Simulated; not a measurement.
# SrSn2As2: band gap under strain, part 3 of 3

Plane waves, PAW. The steps go on from the part before.

## (8) +3.8 % biaxial strain in x and y, free along z: PBE

It is trigonal, R-3m (No. 166); conventional cell a = 4.388 Å, c = 25.777 Å, 28.66 Å³ an atom. Sr has 6 As at 3.17 Å; Sn has 3 As at 2.85 Å; As has 3 Sn at 2.85 Å and 3 Sr at 3.17 Å. The free direction took -3.16 %.

The input, input.yaml:

```yaml
crystal:
  lattice:
    - [2.1940132243, 1.2667141257, 8.5923755458]
    - [-2.1940132243, 1.2667141257, 8.5923755458]
    - [0.0, -2.5334282513, 8.5923755458]
  atoms:
    - { symbol: Sr, position: [0.0, 0.0, 0.0] }
    - { symbol: Sn, position: [0.2087451773, 0.2087451773, 0.2087451773] }
    - { symbol: Sn, position: [0.7912548227, 0.7912548227, 0.7912548227] }
    - { symbol: As, position: [0.4071257838, 0.4071257838, 0.4071257838] }
    - { symbol: As, position: [0.5928742162, 0.5928742162, 0.5928742162] }
kpoints:
  mp_grid: { grid: [8, 8, 8] }
  band_path:
    path:
      - [0.0, 0.0, 0.0]
      - [0.5, 0.5, 0.5]
      - [0.8207302109, 0.1792697891, 0.5]
      - [0.5, -0.1792697891, 0.1792697891]
      - [0.5, 0.0, 0.0]
      - [0.3396348946, -0.3396348946, 0.0]
      - [0.6603651054, 0.0, 0.3396348946]
      - [0.5, 0.0, 0.5]
      - [-0.036458, -0.013021, 0.007975]
    npoints: 1
hamiltonian:
  xc: pbe
scf:
  occupations: { method: fermi_dirac, width: 0.02 }
  n_extra_bands: 5
output:
  forces: true
  stress: true
  eigenvalues: true
```

Started as:

```sh
> dft run input.yaml --threads 4 --pin off --max-ram 4608MiB --backend cpu --events-out ev --progress --plain --runs-dir out
```

The program printed:

```text
Warning: RAYON_NUM_THREADS=4 ignored (pool sized by the plan → 4); use --threads N
basis.fft_grid_basis auto: the FFT boxes are laid along the combinations [[1, 0, -1], [0, 1, -1], [0, 0, 1]] of the cell's own vectors, 4.388, 4.388 and 8.958 Å long. The dense box has 30×30×60 points. Along the cell's own vectors, as sized, it would have 60×60×60, 4.00 times as many. Of the 12 symmetry operations that the crystal satisfies within crystal.symmetry.tolerance (time reversal apart; of a slab, those that keep its plane) the dense box along the cell's own vectors carries 12, and the one as laid loses 8 of those. basis.fft_grid_basis: typed keeps the cell's own vectors: state it where this run's energies or levels are differenced outside the engine with another run's, or held beside a run that keeps those vectors.
scf.n_extra_bands = 5 over 34 filled bands (N_el = 68.0): the run solves 39 bands
Engine: dft, aarch64-unknown-linux-gnu
Pseudopotentials: kind: paw
Pseudopotential: Sr, paw, valence charge 10, recommended cutoff 420 eV (normal), Sr.paw
Pseudopotential: Sn, paw, valence charge 14, recommended cutoff 420 eV (normal), Sn.paw
Pseudopotential: As, paw, valence charge 15, recommended cutoff 420 eV (normal), As.paw
Functional definition: PBE
  parameter kappa = 0.804
  parameter beta = 0.06672455060314922
  exchange = pbe_x(kappa = kappa, mu = beta*pi^2/3)
  correlation = pbe_c(beta = beta)
Crystal: 5 atoms, lattice volume = 143.279 Å³
Basis set: ecut = 420 eV, 2813 PW (Γ), FFT grids on a1−a3, a2−a3, a3, exchange–correlation on 60×60×120 points (8 copies of the dense FFT grid, shifted against one another)
Bands: 39, of which v1, the nominal top of the filled ones, is band 34 counted from 1 (33 counted from 0)
Symmetry: 12 space group operations
Space group: R-3m (ITA 166), of the structure as read, at distance tolerance 5.2e-5 Å
k-points: 65 of 512
Non-local potential: Sr, projectors of the file, l = 0: 3, l = 1: 2, l = 2: 2
Non-local potential: Sn, projectors of the file, l = 0: 2, l = 1: 2, l = 2: 2, l = 3: 2
Non-local potential: As, projectors of the file, l = 0: 2, l = 1: 2, l = 2: 3, l = 3: 1
PAW form: soft (Blöchl's): semilocal exchange-correlation on the pseudo side does not see the compensation charge
PAW one-centre angular grid: Sr, 110 points (default); XC on 64 Gauss nodes
PAW one-centre angular grid: Sn, 590 points (default); XC on 64 Gauss nodes
PAW one-centre angular grid: As, 590 points (default); XC on 64 Gauss nodes
Initial density: superposition of atomic densities (neutral atoms: chi_scale 0, normalization atom), corrected by the library's trained network
Initial wavefunctions: pseudopotential atomic-orbital guess
Functional: x = pbe(κ = 0.804, μ = 0.2195149727645171), c = pbe(β = 0.06672455060314922)
SCF iter   1: F=—  HF=-25307.622685 eV  |F-HF|=—  |Δ(HF+E_count)|=         —  Δρ=1.77e-3  dr2=1.11e-2  ethr=1.77e-3  ⟨swp⟩=9.0  Hψ=11805  notcnv=0
preconditioner: auto → Kerker (q_TF=auto, 2.410 Å⁻¹)  [metal: Δε(μ)=0.012 eV  Ē_g=6.872 eV  σ=0.020 eV  W_gap=0.14  n_scr=36 (ndim 8)  ℏωp=13.9 eV  f_vac=0.000  D(μ)=0.33/eV (n_scr^D=0)]
SCF iter   2: F=—  HF=-25307.620962 eV  |F-HF|=—  |Δ(HF+E_count)|=   1.72e-3  Δρ=1.12e-3  dr2=4.73e-3  ethr=1.64e-5  ⟨swp⟩=3.1  Hψ=5097  notcnv=0  defer=41
SCF iter   3: F=—  HF=-25307.620193 eV  |F-HF|=—  |Δ(HF+E_count)|=   7.69e-4  Δρ=4.72e-4  dr2=8.35e-4  ethr=6.96e-6  ⟨swp⟩=2.0  Hψ=3269  notcnv=0  defer=41
SCF iter   4: F=—  HF=-25307.620068 eV  |F-HF|=—  |Δ(HF+E_count)|=   1.25e-4  Δρ=1.51e-4  dr2=8.29e-5  ethr=1.23e-6  ⟨swp⟩=2.0  Hψ=4640  notcnv=0  defer=41
SCF iter   5: F=—  HF=-25307.620027 eV  |F-HF|=—  |Δ(HF+E_count)|=   4.02e-5  Δρ=7.94e-5  dr2=2.65e-5  ethr=1.22e-7  ⟨swp⟩=2.0  Hψ=4640  notcnv=0  defer=41
SCF iter   6: F=—  HF=-25307.620028 eV  |F-HF|=—  |Δ(HF+E_count)|=   2.08e-7  Δρ=3.60e-5  dr2=6.85e-6  ethr=3.89e-8  ⟨swp⟩=2.0  Hψ=4640  notcnv=0  defer=41
SCF iter   7: F=—  HF=-25307.620028 eV  |F-HF|=—  |Δ(HF+E_count)|=   2.54e-7  Δρ=1.43e-5  dr2=1.07e-6  ethr=1.01e-8  ⟨swp⟩=3.0  Hψ=4617  notcnv=0  defer=41
SCF iter   8: F=—  HF=-25307.620028 eV  |F-HF|=—  |Δ(HF+E_count)|=   4.34e-8  Δρ=4.95e-6  dr2=1.64e-7  ethr=1.57e-9  ⟨swp⟩=2.0  Hψ=2875  notcnv=0  defer=41
SCF iter   9: F=-25307.620028 eV  HF=-25307.620028 eV  |F-HF|=3.13e-8  |Δ(HF+E_count)|=   6.50e-9  Δρ=2.11e-6  dr2=3.68e-8  ethr=1.47e-10  ⟨swp⟩=9.2  Hψ=10206  notcnv=0
SCF 1 converged in 9 iterations: F = -25307.620028 eV  dr2 = 3.68e-8
NSCF: frozen V_eff on 9 k-points
SCF converged after 9 iterations
Free energy (F): -25307.620028 eV
Harris-Foulkes:  -25307.620028 eV  (|F-HF|=3.13e-8)
Internal energy: -25307.619595 eV  (E = F + TS)
E sigma→0 (E₀):  -25307.619811 eV
Entropy (-TS):   -0.000433 eV (-0.087 meV/atom)
Fermi energy:    9.067564 eV
--- Per-component energies (eV) ---
  E_band       = -798.627833
  E_kinetic    = 822.336748
  E_local      = -6443.896541  (includes V_loc(G=0)·N_el)
  E_nonlocal   = -1204.883140
  E_hartree    = 3411.816650
  E_xc         = -1097.134691
  E_vxc        = -512.691173  (∫ρ·V_xc dr)
  E_paw        = -14635.188896  (= ΣΔE_a)
  E_vpaw       = -283.132354  (= ΣTr[D̂ρ^β])
  E_aug_tail   = 0.000014  (compensation charges beyond the density's cutoff)
  E_ewald      = -6160.669739
  E_smearing   = -0.000433  (= −TS)
  E_closure    = -0.000000  (closes the sum)
  Σ components = -25307.620028   (vs F -25307.620028, Δ=0.00e0)
--- Forces (eV/Å), atoms counted from 1 ---
  atom   1  Sr    -0.00000000     0.00000000    -0.00000000
  atom   2  Sn     0.00000000    -0.00000000    -0.02407284
  atom   3  Sn    -0.00000000     0.00000000     0.02407284
  atom   4  As     0.00000000    -0.00000000    -0.06871870
  atom   5  As    -0.00000000     0.00000000     0.06871870
  max |Σ_I F_I| component: 4.63e-18 eV/Å
--- Stress (GPa, compression-positive) ---
       -1.545942       0.000000       0.000000
        0.000000      -1.545942       0.000000
        0.000000       0.000000       1.565858
  P = ⅓ Tr σ = -0.5087 GPa (-5.087 kbar)
--- Band table (eV; the first three rows and the last of 65) ---
  k-point 0: bands = ["-26.5154", "-26.2543", "-26.2543", "-26.2543", "-26.2543", "-26.2185", "-26.2185", "-26.2184", "-26.2184", "-26.2027", "-26.2026", "-12.6568", "-12.6568", "-12.6142", "-12.6142", "-12.6050", "-12.5686", "-12.5686", "-12.5553", "-12.5388", "-12.5388", "-8.6605", "-8.4914", "-8.4914", "-2.7843", "-2.1056", "1.5989", "4.6968", "7.0173", "7.2840", "7.2840", "7.7085", "7.7085", "9.0798", "9.2555", "9.9593", "9.9593", "11.5380", "12.0275"]
  k-point 1: bands = ["-26.5150", "-26.2542", "-26.2542", "-26.2542", "-26.2539", "-26.2185", "-26.2185", "-26.2184", "-26.2180", "-26.2026", "-26.2026", "-12.6558", "-12.6547", "-12.6146", "-12.6113", "-12.6022", "-12.5699", "-12.5698", "-12.5572", "-12.5419", "-12.5385", "-8.6521", "-8.5173", "-8.4965", "-2.6492", "-2.0303", "1.6577", "4.2494", "6.3042", "7.2228", "7.2962", "7.3113", "7.6224", "8.7288", "9.7582", "10.3865", "10.4996", "11.1867", "11.7375"]
  k-point 2: bands = ["-26.5141", "-26.2542", "-26.2541", "-26.2540", "-26.2532", "-26.2185", "-26.2185", "-26.2184", "-26.2170", "-26.2026", "-26.2025", "-12.6537", "-12.6486", "-12.6157", "-12.6036", "-12.5940", "-12.5757", "-12.5730", "-12.5615", "-12.5487", "-12.5382", "-8.6322", "-8.5780", "-8.5087", "-2.2723", "-1.8272", "1.7076", "3.3406", "5.2813", "6.6942", "7.0800", "7.1128", "7.7792", "7.9158", "9.8144", "10.6041", "10.8620", "10.9608", "11.9822"]
  k-point 64: bands = ["-26.5154", "-26.2543", "-26.2543", "-26.2543", "-26.2543", "-26.2185", "-26.2185", "-26.2184", "-26.2184", "-26.2026", "-26.2026", "-12.6567", "-12.6567", "-12.6142", "-12.6142", "-12.6050", "-12.5686", "-12.5686", "-12.5554", "-12.5388", "-12.5388", "-8.6610", "-8.4914", "-8.4914", "-2.5370", "-2.4223", "1.8908", "4.1929", "7.2539", "7.2539", "7.5489", "7.7288", "7.7288", "8.9746", "9.0250", "10.3797", "10.3797", "11.1241", "11.1241"]
```

Wall time 11 s (4 threads of Arm Neoverse V1, shared host); peak memory 0.63 GiB.

With PBE the last filled band overlaps the next by 0.17 eV, so there is no gap.

Band energies at the special points (eV, zero at the top of v, the last band that the electrons fill by count):

```csv
point,v−1,v,c,c+1
Γ,-1.49,-0.11,0.06,0.77
T,-1.47,-0.22,-0.17,1.19
H_2,-1.90,-1.88,1.53,1.56
H_0,-1.90,-1.88,1.53,1.56
L,-2.31,-1.01,0.07,1.42
S_0,-2.02,-1.78,1.44,1.66
```

## (9) +3.8 % biaxial strain in x and y, free along z: r2SCAN

Changes to input.yaml since step 8:

```diff
@@ -26,3 +26,3 @@
 hamiltonian:
-  xc: pbe
+  xc: r2scan
 scf:
@@ -34 +34,5 @@
   eigenvalues: true
+  write_density: true
+  write_potential: true
+  elf: true
+  volumetric_format: npy
```

Started as:

```sh
> dft run input.yaml --threads 4 --pin off --max-ram 4608MiB --backend cpu --events-out ev --progress --plain --runs-dir out
```

The program printed, cut to the lines that bear on the results:

```text
Warning: RAYON_NUM_THREADS=4 ignored (pool sized by the plan → 4); use --threads N
[...]
scf.n_extra_bands = 5 over 34 filled bands (N_el = 68.0): the run solves 39 bands
[...]
Pseudopotentials: kind: paw
Pseudopotential: Sr, paw, valence charge 10, recommended cutoff 500 eV (meta_gga), Sr.paw
Pseudopotential: Sn, paw, valence charge 14, recommended cutoff 500 eV (meta_gga), Sn.paw
[...]
  atom   2  Sn     0.00000000     0.00000000     0.01689939
  atom   3  Sn    -0.00000000    -0.00000000    -0.01689939
  atom   4  As     0.00000000     0.00000000     0.00655528
  atom   5  As    -0.00000000    -0.00000000    -0.00655528
[...]
--- Stress (GPa, compression-positive) ---
       -2.981768       0.000000       0.000000
        0.000000      -2.981768       0.000000
        0.000000       0.000000       0.922064
  P = ⅓ Tr σ = -1.6805 GPa (-16.805 kbar)
--- Band table (eV; the first three rows and the last of 65) ---
[...]
```

It took 23 s on 4 threads of Arm Neoverse V1, shared host; peak memory 1.1 GiB.

r2SCAN: no gap; the band counted as the lowest empty one dips 0.07 eV below the top of the last filled one.

Stress along x, y, z: -2.98, -2.98, 0.92 GPa (compression positive).

## (10) +3.8 % biaxial strain in x and y, free along z: HSE06

Changes to input.yaml since step 9:

```diff
@@ -12,3 +12,3 @@
 kpoints:
-  mp_grid: { grid: [8, 8, 8] }
+  mp_grid: { grid: [4, 4, 4] }
   band_path:
@@ -26,3 +26,3 @@
 hamiltonian:
-  xc: r2scan
+  xc: hse06
 scf:
@@ -34,5 +34 @@
   eigenvalues: true
-  write_density: true
-  write_potential: true
-  elf: true
-  volumetric_format: npy
```

Started as:

```sh
> dft run input.yaml --threads 4 --pin off --max-ram 4608MiB --backend cpu --events-out ev --progress --plain --runs-dir out
```

The program printed, cut to the lines that bear on the results:

```text
Warning: output.stress: scf.convergence.dr2_threshold = 1e-7 eV (the SCF's general default) is looser than the 5e-10 eV advised for a printed stress (1e-10 eV for each atom of the cell: 5). What an SCF threshold leaves in a stress goes as its square root, and in the free energy as the [...]
Warning: output.stress: scf.exx.energy_threshold = 1e-6 eV is looser than the 5e-8 eV advised for a stress under a hybrid functional (1e-8 eV for each atom of the cell: 5). Every SCF of the exchange loop can meet its threshold on dr2 while the loop round them stops early: no threshold on [...]
Warning: RAYON_NUM_THREADS=4 ignored (pool sized by the plan → 4); use --threads N
[...]
Free energy (F): -25320.826576 eV
Frozen-core exchange: fock
[...]
E sigma→0 (E₀):  -25320.825996 eV
Entropy (-TS):   -0.001161 eV (-0.232 meV/atom)
Fermi energy:    9.144848 eV
[...]
--- Forces (eV/Å), atoms counted from 1 ---
  atom   1  Sr    -0.00000000     0.00000000     0.00000000
  atom   2  Sn     0.00000000     0.00000000     0.09006863
  atom   3  Sn    -0.00000000    -0.00000000    -0.09006863
  atom   4  As     0.00000000     0.00000000     0.20453128
  atom   5  As    -0.00000000    -0.00000000    -0.20453128
[...]
--- Stress (GPa, compression-positive) ---
       -3.285508       0.000000       0.000000
        0.000000      -3.285508       0.000000
        0.000000       0.000000       0.440350
  P = ⅓ Tr σ = -2.0436 GPa (-20.436 kbar)
--- Band table (eV; the first three rows and the last of 13) ---
[...]
```

It took 2.9 min on 4 threads of Arm Neoverse V1, shared host; peak memory 2.8 GiB.

With HSE06 the last filled band overlaps the next by 0.07 eV, so there is no gap.

## (11) Gaps side by side

This closing draws on all 3 parts. Changes of volume or cell count from the first structure of part 1.

Least gap in eV (negative: overlap), with the change from the unstrained cell in brackets:

```
                                         state  volume change (%)            PBE         r2SCAN          HSE06
                                     no strain               +0.0          -0.02           0.02           0.01
         -2.2 % equal strain in all directions               -6.4  -0.15 (-0.13)  -0.08 (-0.10)  -0.11 (-0.12)
+3.8 % biaxial strain in x and y, free along z               +4.4  -0.17 (-0.15)  -0.07 (-0.09)  -0.07 (-0.08)
```

What this shows: With HSE06, of the states in the table -2.2 % equal strain in all directions shifts the gap most, by -0.113 eV. PBE and HSE06 differ by 0.02 eV on the unstrained gap, and by at most 0.08 eV on its change. Spin-orbit coupling is left out of the table, though the cell holds Sn (Z = 50); in an element this heavy it can shift bands and gaps by tenths of an eV.
